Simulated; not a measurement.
# C₃H₄FNSi: a spread of methods and bases

How do the results and run time of C₃H₄FNSi respond when the settings are drawn wide?

The runs use an electronic-structure code, Gaussian basis; the settings change from run to run.

**1. The molecule**

An earlier PBE0-D4 in a triple-zeta def2 set relaxation fixed the geometry.

SMILES `C=C[SiH](F)C#N`, 10 atoms, charge 0, spin multiplicity 1.

Atoms are counted from 1 here; the program's logs count them from 0.

Bond lengths: C1–C2 1.330 Å, C1–H7 1.086 Å, C1–H8 1.086 Å, C2–Si3 1.837 Å, C2–H9 1.088 Å, Si3–F4 1.591 Å, Si3–C5 1.852 Å, Si3–H10 1.476 Å, C5–N6 1.152 Å. Angles: C2–C1–H7 121.8°, C2–C1–H8 121.9°, H7–C1–H8 116.3°, C1–C2–Si3 121.8°, C1–C2–H9 119.2°, Si3–C2–H9 118.9°, C2–Si3–F4 109.7°, C2–Si3–C5 109.5°, C2–Si3–H10 114.7°, F4–Si3–C5 107.0°, F4–Si3–H10 109.0°, C5–Si3–H10 106.6°, Si3–C5–N6 177.6°.

**2. SVWN5/def2-SVPD**

Options: charge -1, multiplicity 2, the search for lower states set to full.

File in.yaml:

```yaml
crystal:
  periodic: [false, false, false]
  atoms:
    - {symbol: C, position_ang: [-0.850838, -1.518605, -0.630343]}
    - {symbol: C, position_ang: [-0.161695, -0.398719, -0.832705]}
    - {symbol: Si, position_ang: [0.803686, 0.400503, 0.509903]}
    - {symbol: F, position_ang: [0.619283, -0.417681, 1.861521]}
    - {symbol: C, position_ang: [0.146056, 2.104950, 0.814531]}
    - {symbol: N, position_ang: [-0.257682, 3.174151, 0.956783]}
    - {symbol: H, position_ang: [-0.879256, -2.005419, 0.339688]}
    - {symbol: H, position_ang: [-1.417612, -1.994544, -1.424899]}
    - {symbol: H, position_ang: [-0.164725, 0.055889, -1.821565]}
    - {symbol: H, position_ang: [2.245783, 0.548374, 0.229886]}
basis:
  gaussian: {orbitals: def2-SVPD}
total_charge: -1
magnetization: {spin_polarized: true, initial_magnetization: 1}
hamiltonian: {xc: {name: SVWN5}}
scf: {lower_state_search: full}
output: {forces: true}
```

Run with:

```
$ dft run in.yaml --threads 4 --pin off --events-out ev --progress --plain --max-ram 10444MiB
```

Standard output, shortened:

```text
Functional definition: SVWN5
  name "SVWN5"
  cite "Dirac, Proc. Camb. Phil. Soc. 26, 376 (1930) doi:10.1017/S0305004100016108"
  cite "Slater, Phys. Rev. 81, 385 (1951) doi:10.1103/PhysRev.81.385"
  cite "Vosko, Wilk & Nusair, Can. J. Phys. 58, 1200 (1980) doi:10.1139/p80-159"
[...]
1351 factors; their error is unknown
[...]
mean field -15163.35805021 eV, -557.2431302520 hartree, gradient 2.6e-5 eV, S^2 0.750839; 9 other end points of the search recorded, 0 dependent functions left out
[...]
reference -15163.35810100 eV, -557.2431321185 hartree; 27, 26 occupied and 132, 133 virtual orbitals, 1351 factors
Total energy: -15163.35810100 eV, -557.2431321185 hartree
Atom 0 at    -0.850838    -1.518605    -0.630343 Å, force    -1.413971    -1.468197     0.242632 eV/Å
Atom 1 at    -0.161695    -0.398719    -0.832705 Å, force     2.001706     1.418377     0.461391 eV/Å
Atom 2 at     0.803686     0.400503     0.509903 Å, force    -0.772924     1.745130    -2.543363 eV/Å
Atom 3 at     0.619283    -0.417681     1.861521 Å, force    -0.271434    -1.359458     2.065320 eV/Å
Atom 4 at     0.146056     2.104950     0.814531 Å, force     1.611684    -4.068170     0.163479 eV/Å
Atom 5 at    -0.257682     3.174151     0.956783 Å, force    -1.435215     3.842355     0.285210 eV/Å
Atom 6 at    -0.879256    -2.005419     0.339688 Å, force     0.027193    -0.335732     0.566256 eV/Å
Atom 7 at    -1.417612    -1.994544    -1.424899 Å, force    -0.529391    -0.267238    -0.451193 eV/Å
Atom 8 at    -0.164725     0.055889    -1.821565 Å, force     0.245767     0.198316    -0.593826 eV/Å
Atom 9 at     2.245783     0.548374     0.229886 Å, force     0.536586     0.294618    -0.195907 eV/Å
Dipole moment:     0.275154    -0.591296    -0.150172 e Å
```

Wall time 7.5 s (4 threads of Arm Neoverse V2, shared host); peak memory 0.45 GiB.

Largest force 4.379 eV/Å, ⟨S²⟩ 0.751.

**3. PBE0-DH/ANO-RCC-VTZP**

Set apart from the defaults: charge +1, multiplicity 2.

in.yaml: that of step 2 with these lines changed.

```diff
@@ -14,7 +14,5 @@
 basis:
-  gaussian: {orbitals: def2-SVPD}
-total_charge: -1
+  gaussian: {orbitals: ANO-RCC-VTZP}
+total_charge: 1
 magnetization: {spin_polarized: true, initial_magnetization: 1}
-hamiltonian: {xc: {name: SVWN5}}
-scf: {lower_state_search: full}
-output: {forces: true}
+hamiltonian: {xc: {name: PBE0-DH}}
```

Launched as before.

Standard output, shortened:

```text
Functional definition: PBE0-DH
  name "PBE0-DH"
  cite "Brémond & Adamo, J. Chem. Phys. 135, 024106 (2011) doi:10.1063/1.3604569"
  cite "Perdew, Burke & Ernzerhof, Phys. Rev. Lett. 77, 3865 (1996) doi:10.1103/PhysRevLett.77.3865"
[...]
1417 factors; integrals over basis functions are off by at most 9.8e-4 eV
[...]
mean field -15258.69504348 eV, -560.7467001330 hartree, gradient 4.0e-6 eV, S^2 0.753634; 4 other end points of the search recorded, 0 dependent functions left out
10 core orbitals not correlated: weight in the atoms' cores, before any rotation towards them, 1.000 or more for the frozen orbitals, at most 0.000 for the correlated occupied ones
reference -15258.69507102 eV, -560.7467011449 hartree; 16, 15 occupied and 214, 215 virtual orbitals, 1417 factors
second order -32.43349668 eV of doubles, -0.00000000 eV of singles
Total energy: -15262.74925810 eV, -560.8956897723 hartree
Relativity: scalar
```

Wall time 27 s (4 threads of Arm Neoverse V2, shared host); peak memory 1.1 GiB.

⟨S²⟩ 0.754.

**4. SVWN5/def2-TZVP**

Set apart from the defaults: density fitting with cc-pVTZ-jkfit, a grid of angular degree 47, the search for lower states set to full.

in.yaml: that of step 3 with these lines changed.

```diff
@@ -14,5 +14,4 @@
 basis:
-  gaussian: {orbitals: ANO-RCC-VTZP}
-total_charge: 1
-magnetization: {spin_polarized: true, initial_magnetization: 1}
-hamiltonian: {xc: {name: PBE0-DH}}
+  gaussian: {orbitals: def2-TZVP, fitting: {mean_field: cc-pVTZ-jkfit}, final_grid: {core_spheres: 20, valence_spheres: 16, degree: 47}}
+hamiltonian: {xc: {name: SVWN5}}
+scf: {lower_state_search: full}
```

Same command.

Standard output:

```text
Functional definition: SVWN5
  name "SVWN5"
  cite "Dirac, Proc. Camb. Phil. Soc. 26, 376 (1930) doi:10.1017/S0305004100016108"
  cite "Slater, Phys. Rev. 81, 385 (1951) doi:10.1103/PhysRev.81.385"
  cite "Vosko, Wilk & Nusair, Can. J. Phys. 58, 1200 (1980) doi:10.1139/p80-159"
  exchange = slater_x
  correlation = vwn5_c
636 factors; integrals over basis functions are off by at most 8.4e-1 eV
mean field evaluation 1: about -15160.6379 eV, gradient 8.0e1 eV
mean field evaluation 2: about -15160.6356 eV, gradient 8.0e1 eV
mean field evaluation 4: about -15168.8374 eV, gradient 5.1e1 eV
mean field evaluation 8: about -15174.5840 eV, gradient 6.1e-1 eV
mean field evaluation 16: about -15174.5846 eV, gradient 2.2e-4 eV
mean field -15174.58455128 eV, -557.6556965566 hartree, gradient 5.2e-5 eV, S^2 0.000000; 0 other end points of the search recorded, 0 dependent functions left out
reference -15174.58458933 eV, -557.6556979550 hartree; 26, 26 occupied and 190, 190 virtual orbitals, 636 factors
Total energy: -15174.58458933 eV, -557.6556979550 hartree
```

It took 1.3 s on 4 threads of Arm Neoverse V2, shared host; peak memory 0.28 GiB.

**5. SVWN5/STO-3G**

Set apart from the defaults: atoms shaken by 0.15 Å, high accuracy.

File in.yaml:

```yaml
crystal:
  periodic: [false, false, false]
  atoms:
    - {symbol: C, position_ang: [-0.964124, -1.714337, -0.610377]}
    - {symbol: C, position_ang: [-0.093008, -0.569575, -0.917039]}
    - {symbol: Si, position_ang: [0.837405, 0.427397, 0.598008]}
    - {symbol: F, position_ang: [0.410666, -0.486958, 1.752148]}
    - {symbol: C, position_ang: [0.524283, 2.063960, 0.923569]}
    - {symbol: N, position_ang: [-0.235636, 3.168604, 1.014213]}
    - {symbol: H, position_ang: [-0.526014, -1.979434, 0.483131]}
    - {symbol: H, position_ang: [-1.610113, -2.001871, -1.424886]}
    - {symbol: H, position_ang: [-0.270808, -0.019179, -1.953594]}
    - {symbol: H, position_ang: [2.191129, 0.468854, 0.404280]}
basis:
  gaussian: {orbitals: STO-3G}
hamiltonian: {xc: {name: SVWN5}}
accuracy: high
output: {forces: true}
```

Same command.

Standard output, shortened:

```text
Functional definition: SVWN5
  name "SVWN5"
  cite "Dirac, Proc. Camb. Phil. Soc. 26, 376 (1930) doi:10.1017/S0305004100016108"
  cite "Slater, Phys. Rev. 81, 385 (1951) doi:10.1103/PhysRev.81.385"
  cite "Vosko, Wilk & Nusair, Can. J. Phys. 58, 1200 (1980) doi:10.1139/p80-159"
[...]
793 factors; integrals over basis functions are off by at most 3.2e-8 eV
[...]
mean field -14975.60362358 eV, -550.3432823378 hartree, gradient 3.2e-8 eV, S^2 0.000000; 0 other end points of the search recorded, 0 dependent functions left out
[...]
reference -14975.60362585 eV, -550.3432824213 hartree; 26, 26 occupied and 12, 12 virtual orbitals, 793 factors
Total energy: -14975.60362585 eV, -550.3432824213 hartree
Atom 0 at    -0.964124    -1.714337    -0.610377 Å, force     7.366583     6.245620     2.398607 eV/Å
Atom 1 at    -0.093008    -0.569575    -0.917039 Å, force    -3.619136    -0.664030    -0.408064 eV/Å
Atom 2 at     0.837405     0.427397     0.598008 Å, force    -0.480113    -3.168971    -5.736403 eV/Å
Atom 3 at     0.410666    -0.486958     1.752148 Å, force    -1.274323    -2.876133     3.957395 eV/Å
Atom 4 at     0.524283     2.063960     0.923569 Å, force    -8.021751    12.183560     0.981265 eV/Å
Atom 5 at    -0.235636     3.168604     1.014213 Å, force     6.091299    -8.068563    -0.527723 eV/Å
Atom 6 at    -0.526014    -1.979434     0.483131 Å, force    -2.628487    -0.726357    -2.479166 eV/Å
Atom 7 at    -1.610113    -2.001871    -1.424886 Å, force    -0.745104    -1.398074     0.072189 eV/Å
Atom 8 at    -0.270808    -0.019179    -1.953594 Å, force     0.595985    -1.123867     2.190684 eV/Å
Atom 9 at     2.191129     0.468854     0.404280 Å, force     2.715046    -0.403185    -0.448785 eV/Å
Dipole moment:     0.155478    -0.368346    -0.094421 e Å
```

Wall time 0.9 s (4 threads of Arm Neoverse V2, shared host).

Largest force 14.620 eV/Å, dipole 1.97 D.

**6. r2SCAN/aug-cc-pVTZ**

This run has charge -1, multiplicity 2.

File in.yaml:

```yaml
crystal:
  periodic: [false, false, false]
  atoms:
    - {symbol: C, position_ang: [-0.850838, -1.518605, -0.630343]}
    - {symbol: C, position_ang: [-0.161695, -0.398719, -0.832705]}
    - {symbol: Si, position_ang: [0.803686, 0.400503, 0.509903]}
    - {symbol: F, position_ang: [0.619283, -0.417681, 1.861521]}
    - {symbol: C, position_ang: [0.146056, 2.104950, 0.814531]}
    - {symbol: N, position_ang: [-0.257682, 3.174151, 0.956783]}
    - {symbol: H, position_ang: [-0.879256, -2.005419, 0.339688]}
    - {symbol: H, position_ang: [-1.417612, -1.994544, -1.424899]}
    - {symbol: H, position_ang: [-0.164725, 0.055889, -1.821565]}
    - {symbol: H, position_ang: [2.245783, 0.548374, 0.229886]}
basis:
  gaussian: {orbitals: aug-cc-pVTZ}
total_charge: -1
magnetization: {spin_polarized: true, initial_magnetization: 1}
hamiltonian: {xc: {name: r2SCAN}}
output: {forces: true}
```

The command is unchanged.

Standard output, shortened:

```text
Functional definition: r2SCAN
  name "r2SCAN"
  cite "Furness, Kaplan, Ning, Perdew & Sun, J. Phys. Chem. Lett. 11, 8208 (2020) doi:10.1021/acs.jpclett.0c02405"
  cite "Furness, Kaplan, Ning, Perdew & Sun, J. Phys. Chem. Lett. 11, 9248 (2020) doi:10.1021/acs.jpclett.0c03077"
  parent r2scan
[...]
1592 factors; their error is unknown
[...]
mean field -15259.94955107 eV, -560.7928024367 hartree, gradient 5.0e-6 eV, S^2 0.752581; 20 other end points of the search recorded, 0 dependent functions left out
[...]
reference -15259.94960249 eV, -560.7928043263 hartree; 27, 26 occupied and 345, 346 virtual orbitals, 1592 factors
Total energy: -15259.94960249 eV, -560.7928043263 hartree
Atom 0 at    -0.850838    -1.518605    -0.630343 Å, force    -0.604316    -0.637234     0.094576 eV/Å
Atom 1 at    -0.161695    -0.398719    -0.832705 Å, force     0.830035     0.464858     0.037641 eV/Å
Atom 2 at     0.803686     0.400503     0.509903 Å, force    -0.302927     0.901381    -1.043501 eV/Å
Atom 3 at     0.619283    -0.417681     1.861521 Å, force    -0.056910    -0.582203     0.867704 eV/Å
Atom 4 at     0.146056     2.104950     0.814531 Å, force     0.814396    -2.126176     0.173988 eV/Å
Atom 5 at    -0.257682     3.174151     0.956783 Å, force    -0.726789     2.032740     0.094943 eV/Å
Atom 6 at    -0.879256    -2.005419     0.339688 Å, force     0.013977    -0.018093    -0.011834 eV/Å
Atom 7 at    -1.417612    -1.994544    -1.424899 Å, force    -0.179085    -0.057741    -0.057028 eV/Å
Atom 8 at    -0.164725     0.055889    -1.821565 Å, force     0.063370    -0.068766    -0.092507 eV/Å
Atom 9 at     2.245783     0.548374     0.229886 Å, force     0.148250     0.091235    -0.063982 eV/Å
Dipole moment:     1.006117     0.553310     0.429197 e Å
```

It took 3.3 min on 4 threads of Arm Neoverse V2, shared host; peak memory 2.2 GiB.

Largest force 2.283 eV/Å, ⟨S²⟩ 0.753.

[end of part 1 of 2]
